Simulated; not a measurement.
**Si: energies, forces and stress near the listed structure**

Aim: see how energy, forces, stress and gap of Si answer to further strains and shifts, swapped elements, distortions that keep the symmetry, other functionals. Nothing is relaxed unless a step says so.

Program: an electronic-structure code. Level of theory: DFT PBEsol, scalar-relativistic, plane waves, PAW. These are calculated values, not measurements.

### 1 The structure to begin with

Symmetry: I4_1/amd, No. 141, tetragonal system. Conventional cell: a = 4.743 Å, b = 4.743 Å, c = 2.659 Å, α = 90.00°, β = 90.00°, γ = 90.00°. Si (site symmetry -4m2) is surrounded by 6 Si at 2.46 to 2.66 Å.

Structure file:

```
Si
1.0
    -2.37137    2.37137    1.32927
     2.37137   -2.37137    1.32927
     2.37137    2.37137   -1.32927
Si
2
Cartesian
  2.3714 0.0000 0.6646
  0.0000 0.0000 1.3293
```

The structure comes from the Materials Project (structure only).

### 2 A change within the space group

What differs from the listed cell: strain xx, yy, zz, yz, xz, xy = +0.8, +0.8, +3.8, +0.0, +0.0, +0.0 %.

input.yaml reads:

```yaml
crystal:
  lattice:
    - [-2.3897504399, 2.3897504399, 1.3794451584]
    - [2.3897504399, -2.3897504399, 1.3794451584]
    - [2.3897504399, 2.3897504399, -1.3794451584]
  atoms:
    - { symbol: Si, position: [0.25, 0.75, 0.5] }
    - { symbol: Si, position: [0.5, 0.5, 0.0] }
basis:
  ecutwfc: 420
kpoints:
  mp_grid: { grid: [16, 16, 16] }
hamiltonian:
  xc: pbesol
scf:
  occupations: { method: gaussian, width: 0.1 }
output:
  forces: true
  stress: true
  eigenvalues: true
```

On the command line:

```
dft run input.yaml --threads 1 --pin off --max-ram 1331MiB --backend cpu --events-out ev --progress --plain --runs-dir out
```

Log, shortened:

```text
Warning: RAYON_NUM_THREADS=1 ignored (pool sized by the plan → 1); use --threads N
[...]
Pseudopotentials: kind: paw
Pseudopotential: Si, paw, valence charge 4, recommended cutoff 420 eV (normal), Si.paw
Functional definition: PBEsol
[...]
Crystal: 2 atoms, lattice volume = 31.512 Å³
Basis set: ecut = 420 eV, 581 PW (Γ), exchange–correlation on 50×50×50 points (8 copies of the dense FFT grid, shifted against one another)
Bands: 8, of which v1, the nominal top of the filled ones, is band 4 counted from 1 (3 counted from 0)
Symmetry: 16 space group operations
Space group: I41/amd (ITA 141), of the structure as read, at distance tolerance 3.2e-5 Å
k-points: 349 of 4096
[...]
SCF iter   1: F=—  HF=-1242.583335 eV  |F-HF|=—  |Δ(HF+E_count)|=         —  Δρ=2.54e-3  dr2=1.37e-3  ethr=1.77e-3  ⟨swp⟩=5.1  Hψ=22535  notcnv=0
[...]
SCF iter   6: F=-1242.583115 eV  HF=-1242.583115 eV  |F-HF|=5.43e-11  |Δ(HF+E_count)|=   1.18e-9  Δρ=6.14e-7  dr2=1.15e-10  ethr=4.71e-11  ⟨swp⟩=1.9  Hψ=9217  notcnv=0
[...]
SCF converged after 6 iterations
Free energy (F): -1242.583115 eV
[...]
E sigma→0 (E₀):  -1242.581357 eV
Entropy (-TS):   -0.003517 eV (-1.758 meV/atom)
Fermi energy:    9.181949 eV
[...]
--- Forces (eV/Å), atoms counted from 1 ---
  atom   1  Si     0.00000000    -0.00000000     0.00000000
  atom   2  Si     0.00000000     0.00000000     0.00000000
[...]
--- Stress (GPa, compression-positive) ---
       -3.675038       0.000000       0.000000
        0.000000      -3.675038      -0.000000
        0.000000       0.000000      -5.894104
  P = ⅓ Tr σ = -4.4147 GPa (-44.147 kbar)
--- Band table (eV; the first three rows and the last of 349) ---
  k-point 0: bands = ["-4.2647", "7.0058", "7.0058", "7.6812", "10.9930", "16.2090", "17.2686", "17.9936"]
[...]
```

Wall time 12 s (1 thread of an x86-64 CPU, shared host); peak memory 0.39 GiB.

### 3 A change within the space group

The change: strain xx, yy, zz, yz, xz, xy = +0.9, +0.9, +3.9, +0.0, +0.0, +0.0 %.

input.yaml reads:

```yaml
crystal:
  lattice:
    - [-2.3937817728, 2.3937817728, 1.3817049095]
    - [2.3937817728, -2.3937817728, 1.3817049095]
    - [2.3937817728, 2.3937817728, -1.3817049095]
  atoms:
    - { symbol: Si, position: [0.25, 0.75, 0.5] }
    - { symbol: Si, position: [0.5, 0.5, 0.0] }
basis:
  ecutwfc: 420
kpoints:
  mp_grid: { grid: [18, 18, 18] }
hamiltonian:
  xc: pbesol
scf:
  occupations: { method: gaussian, width: 0.1 }
output:
  forces: true
  stress: true
  eigenvalues: true
  populations: true
```

On the command line:

```
dft run input.yaml --threads 1 --pin off --max-ram 1331MiB --backend cpu --events-out ev --progress --plain --runs-dir out
```

Log, shortened:

```text
Warning: RAYON_NUM_THREADS=1 ignored (pool sized by the plan → 1); use --threads N
[...]
[... 3 set-up lines as earlier in the session ...]
[...]
Crystal: 2 atoms, lattice volume = 31.670 Å³
Basis set: ecut = 420 eV, 601 PW (Γ), exchange–correlation on 50×50×50 points (8 copies of the dense FFT grid, shifted against one another)
Bands: 8, of which v1, the nominal top of the filled ones, is band 4 counted from 1 (3 counted from 0)
[... 2 set-up lines as earlier in the session ...]
k-points: 480 of 5832
[...]
SCF iter   1: F=—  HF=-1242.578283 eV  |F-HF|=—  |Δ(HF+E_count)|=         —  Δρ=2.58e-3  dr2=1.45e-3  ethr=1.77e-3  ⟨swp⟩=5.1  Hψ=31049  notcnv=0
[...]
SCF iter   6: F=-1242.578046 eV  HF=-1242.578046 eV  |F-HF|=5.34e-11  |Δ(HF+E_count)|=   1.18e-9  Δρ=6.16e-7  dr2=1.15e-10  ethr=4.71e-11  ⟨swp⟩=1.9  Hψ=12594  notcnv=0
[...]
SCF converged after 6 iterations
Free energy (F): -1242.578046 eV
[...]
E sigma→0 (E₀):  -1242.576524 eV
Entropy (-TS):   -0.003045 eV (-1.522 meV/atom)
Fermi energy:    9.139763 eV
[...]
--- Forces (eV/Å), atoms counted from 1 ---
  atom   1  Si    -0.00000000    -0.00000000     0.00000000
  atom   2  Si    -0.00000000    -0.00000000     0.00000000
[...]
--- Stress (GPa, compression-positive) ---
       -4.012323      -0.000000       0.000000
       -0.000000      -4.012323       0.000000
       -0.000000       0.000000      -6.649018
  P = ⅓ Tr σ = -4.8912 GPa (-48.912 kbar)
--- Band table (eV; the first three rows and the last of 480) ---
  k-point 0: bands = ["-4.2863", "6.9506", "6.9506", "7.5960", "10.9479", "16.1209", "17.1633", "17.8886"]
[...]
--- Löwdin populations: 2 sites ---
  site symbol       q [e]
     0     Si      3.9434
     1     Si      3.9434
  spilling = 0.014149 (of n_electrons = 8.000000)
```

Run time: 20 s. Hardware: 1 thread of an x86-64 CPU, shared host; peak memory 0.41 GiB.

By site:

```tsv
atom	Löwdin electrons
Si1	3.94
Si2	3.94
```

### 4 Functional and cell changed: LDA

Against the listed cell: strain xx, yy, zz, yz, xz, xy = -3.0, -3.0, +0.0, +0.0, +0.0, +0.0 %.

input.yaml reads:

```yaml
crystal:
  lattice:
    - [-2.3002548491, 2.3002548491, 1.3292786826]
    - [2.3002548491, -2.3002548491, 1.3292786826]
    - [2.3002548491, 2.3002548491, -1.3292786826]
  atoms:
    - { symbol: Si, position: [0.25, 0.75, 0.5] }
    - { symbol: Si, position: [0.5, 0.5, 0.0] }
basis:
  ecutwfc: 420
kpoints:
  mp_grid: { grid: [18, 18, 18] }
hamiltonian:
  xc: lda
scf:
  occupations: { method: gaussian, width: 0.1 }
output:
  forces: true
  stress: true
  eigenvalues: true
```

On the command line:

```
dft run input.yaml --threads 1 --pin off --max-ram 1331MiB --backend cpu --events-out ev --progress --plain --runs-dir out
```

Log, shortened:

```text
Warning: RAYON_NUM_THREADS=1 ignored (pool sized by the plan → 1); use --threads N
[...]
[... 2 set-up lines as earlier in the session ...]
Functional definition: SPW92
[...]
Crystal: 2 atoms, lattice volume = 28.134 Å³
Basis set: ecut = 420 eV, 557 PW (Γ)
Bands: 8, of which v1, the nominal top of the filled ones, is band 4 counted from 1 (3 counted from 0)
[... 1 set-up line as earlier in the session ...]
Space group: I41/amd (ITA 141), of the structure as read, at distance tolerance 3.0e-5 Å
k-points: 480 of 5832
[...]
SCF iter   1: F=—  HF=-1216.832198 eV  |F-HF|=—  |Δ(HF+E_count)|=         —  Δρ=5.11e-3  dr2=6.08e-3  ethr=1.77e-3  ⟨swp⟩=5.1  Hψ=31239  notcnv=0
[...]
SCF iter   6: F=-1216.829375 eV  HF=-1216.829375 eV  |F-HF|=1.14e-12  |Δ(HF+E_count)|=   2.12e-9  Δρ=3.54e-7  dr2=1.75e-11  ethr=8.07e-11  ⟨swp⟩=1.8  Hψ=13007  notcnv=0
[...]
SCF converged after 6 iterations
Free energy (F): -1216.829375 eV
[...]
E sigma→0 (E₀):  -1216.827954 eV
Entropy (-TS):   -0.002841 eV (-1.421 meV/atom)
Fermi energy:    10.579877 eV
[...]
--- Forces (eV/Å), atoms counted from 1 ---
  atom   1  Si    -0.00000000    -0.00000000     0.00000000
  atom   2  Si    -0.00000000    -0.00000000     0.00000000
[...]
--- Stress (GPa, compression-positive) ---
        9.933841       0.000000       0.000000
        0.000000       9.933841       0.000000
        0.000000       0.000000       3.692294
  P = ⅓ Tr σ = 7.8533 GPa (78.533 kbar)
--- Band table (eV; the first three rows and the last of 480) ---
  k-point 0: bands = ["-3.8495", "8.1899", "8.1899", "9.4619", "12.0070", "18.0393", "19.4987", "20.2306"]
[...]
```

Run time: 15 s. Hardware: 1 thread of an x86-64 CPU, shared host; peak memory 0.41 GiB.

### 5 A change within a subgroup

What differs from the listed cell: strain xx, yy, zz, yz, xz, xy = +1.3, +0.7, +0.3, +0.0, +1.0, +0.0 %; atoms moved by 0.03 Å root mean square, at most 0.03 Å.

input.yaml reads:

```yaml
crystal:
  lattice:
    - [-2.389381765, 2.3886121812, 1.3093134879]
    - [2.4159670728, -2.3886121812, 1.356740934]
    - [2.389381765, 2.3886121812, -1.3093134879]
  atoms:
    - { symbol: Si, position: [0.2395956659, 0.7420446949, 0.502449029] }
    - { symbol: Si, position: [0.5104043341, 0.5079553051, -0.002449029] }
basis:
  ecutwfc: 420
kpoints:
  mp_grid: { grid: [16, 16, 16] }
hamiltonian:
  xc: pbesol
scf:
  occupations: { method: gaussian, width: 0.1 }
output:
  forces: true
  stress: true
  eigenvalues: true
```

On the command line:

```
dft run input.yaml --threads 1 --pin off --max-ram 1331MiB --backend cpu --events-out ev --progress --plain --runs-dir out
```

Log, shortened:

```text
Warning: RAYON_NUM_THREADS=1 ignored (pool sized by the plan → 1); use --threads N
[...]
[... 3 set-up lines as earlier in the session ...]
[...]
Crystal: 2 atoms, lattice volume = 30.598 Å³
Basis set: ecut = 420 eV, 595 PW (Γ), exchange–correlation on 50×50×50 points (8 copies of the dense FFT grid, shifted against one another)
Bands: 8, of which v1, the nominal top of the filled ones, is band 4 counted from 1 (3 counted from 0)
Symmetry: 4 space group operations
Space group: C2/m (ITA 12), of the structure as read, at distance tolerance 3.1e-5 Å
k-points: 1098 of 4096
[...]
SCF iter   1: F=—  HF=-1242.602305 eV  |F-HF|=—  |Δ(HF+E_count)|=         —  Δρ=2.24e-3  dr2=8.53e-4  ethr=1.77e-3  ⟨swp⟩=5.1  Hψ=70742  notcnv=0
[...]
SCF iter   6: F=-1242.602245 eV  HF=-1242.602245 eV  |F-HF|=2.00e-10  |Δ(HF+E_count)|=   6.11e-9  Δρ=1.20e-6  dr2=4.71e-10  ethr=2.49e-10  ⟨swp⟩=2.4  Hψ=31868  notcnv=0
[...]
SCF converged after 6 iterations
Free energy (F): -1242.602245 eV
[...]
E sigma→0 (E₀):  -1242.600170 eV
Entropy (-TS):   -0.004150 eV (-2.075 meV/atom)
Fermi energy:    9.571102 eV
[...]
--- Forces (eV/Å), atoms counted from 1 ---
  atom   1  Si    -0.07581131     0.00000000     0.06175273
  atom   2  Si     0.07581131    -0.00000000    -0.06175273
[...]
--- Stress (GPa, compression-positive) ---
       -3.147324       0.000000      -0.787562
        0.000000      -0.195875      -0.000000
       -0.787562      -0.000000      -2.360528
  P = ⅓ Tr σ = -1.9012 GPa (-19.012 kbar)
--- Band table (eV; the first three rows and the last of 1098) ---
  k-point 0: bands = ["-4.1356", "7.0669", "7.2109", "7.6487", "11.1314", "17.0841", "18.2510", "18.6219"]
[...]
```

Run time: 35 s. Hardware: 1 thread of an x86-64 CPU, shared host; peak memory 0.58 GiB.

Sizes of the forces (eV/Å): Si1 0.10, Si2 0.10.

### 6 A distortion that keeps the symmetry

Against the listed cell: strain xx, yy, zz, yz, xz, xy = +0.0, +0.0, -6.0, +0.0, +0.0, +0.0 %.

input.yaml reads:

```yaml
crystal:
  lattice:
    - [-2.3708506026, 2.3708506026, 1.2492170281]
    - [2.3708506026, -2.3708506026, 1.2492170281]
    - [2.3708506026, 2.3708506026, -1.2492170281]
  atoms:
    - { symbol: Si, position: [0.25, 0.75, 0.5] }
    - { symbol: Si, position: [0.5, 0.5, 0.0] }
basis:
  ecutwfc: 420
kpoints:
  mp_grid: { grid: [18, 18, 18] }
hamiltonian:
  xc: pbesol
scf:
  occupations: { method: gaussian, width: 0.1 }
output:
  forces: true
  stress: true
  eigenvalues: true
```

On the command line:

```
dft run input.yaml --threads 1 --pin off --max-ram 1331MiB --backend cpu --events-out ev --progress --plain --runs-dir out
```

Log, shortened:

```text
Warning: RAYON_NUM_THREADS=1 ignored (pool sized by the plan → 1); use --threads N
[...]
[... 3 set-up lines as earlier in the session ...]
[...]
Crystal: 2 atoms, lattice volume = 28.087 Å³
Basis set: ecut = 420 eV, 533 PW (Γ), exchange–correlation on 48×48×48 points (8 copies of the dense FFT grid, shifted against one another)
Bands: 8, of which v1, the nominal top of the filled ones, is band 4 counted from 1 (3 counted from 0)
[... 2 set-up lines as earlier in the session ...]
k-points: 480 of 5832
[...]
SCF iter   1: F=—  HF=-1242.552534 eV  |F-HF|=—  |Δ(HF+E_count)|=         —  Δρ=1.97e-3  dr2=4.56e-4  ethr=1.77e-3  ⟨swp⟩=5.1  Hψ=30842  notcnv=0
[...]
SCF iter   6: F=-1242.552578 eV  HF=-1242.552578 eV  |F-HF|=1.59e-12  |Δ(HF+E_count)|=  1.18e-10  Δρ=1.56e-7  dr2=4.42e-12  ethr=4.48e-12  ⟨swp⟩=1.3  Hψ=12426  notcnv=0
[...]
SCF converged after 6 iterations
Free energy (F): -1242.552578 eV
[...]
E sigma→0 (E₀):  -1242.550466 eV
Entropy (-TS):   -0.004225 eV (-2.113 meV/atom)
Fermi energy:    10.711841 eV
[...]
--- Forces (eV/Å), atoms counted from 1 ---
  atom   1  Si     0.00000000     0.00000000     0.00000000
  atom   2  Si    -0.00000000     0.00000000     0.00000000
[...]
--- Stress (GPa, compression-positive) ---
        6.428629      -0.000000      -0.000000
       -0.000000       6.428629       0.000000
        0.000000       0.000000      13.624053
  P = ⅓ Tr σ = 8.8271 GPa (88.271 kbar)
--- Band table (eV; the first three rows and the last of 480) ---
  k-point 0: bands = ["-3.7511", "7.7900", "7.7900", "8.2736", "11.7407", "18.5769", "19.8150", "19.8150"]
[...]
```

Run time: 14 s. Hardware: 1 thread of an x86-64 CPU, shared host; peak memory 0.41 GiB.

(Part 1 of 2 ends here.)
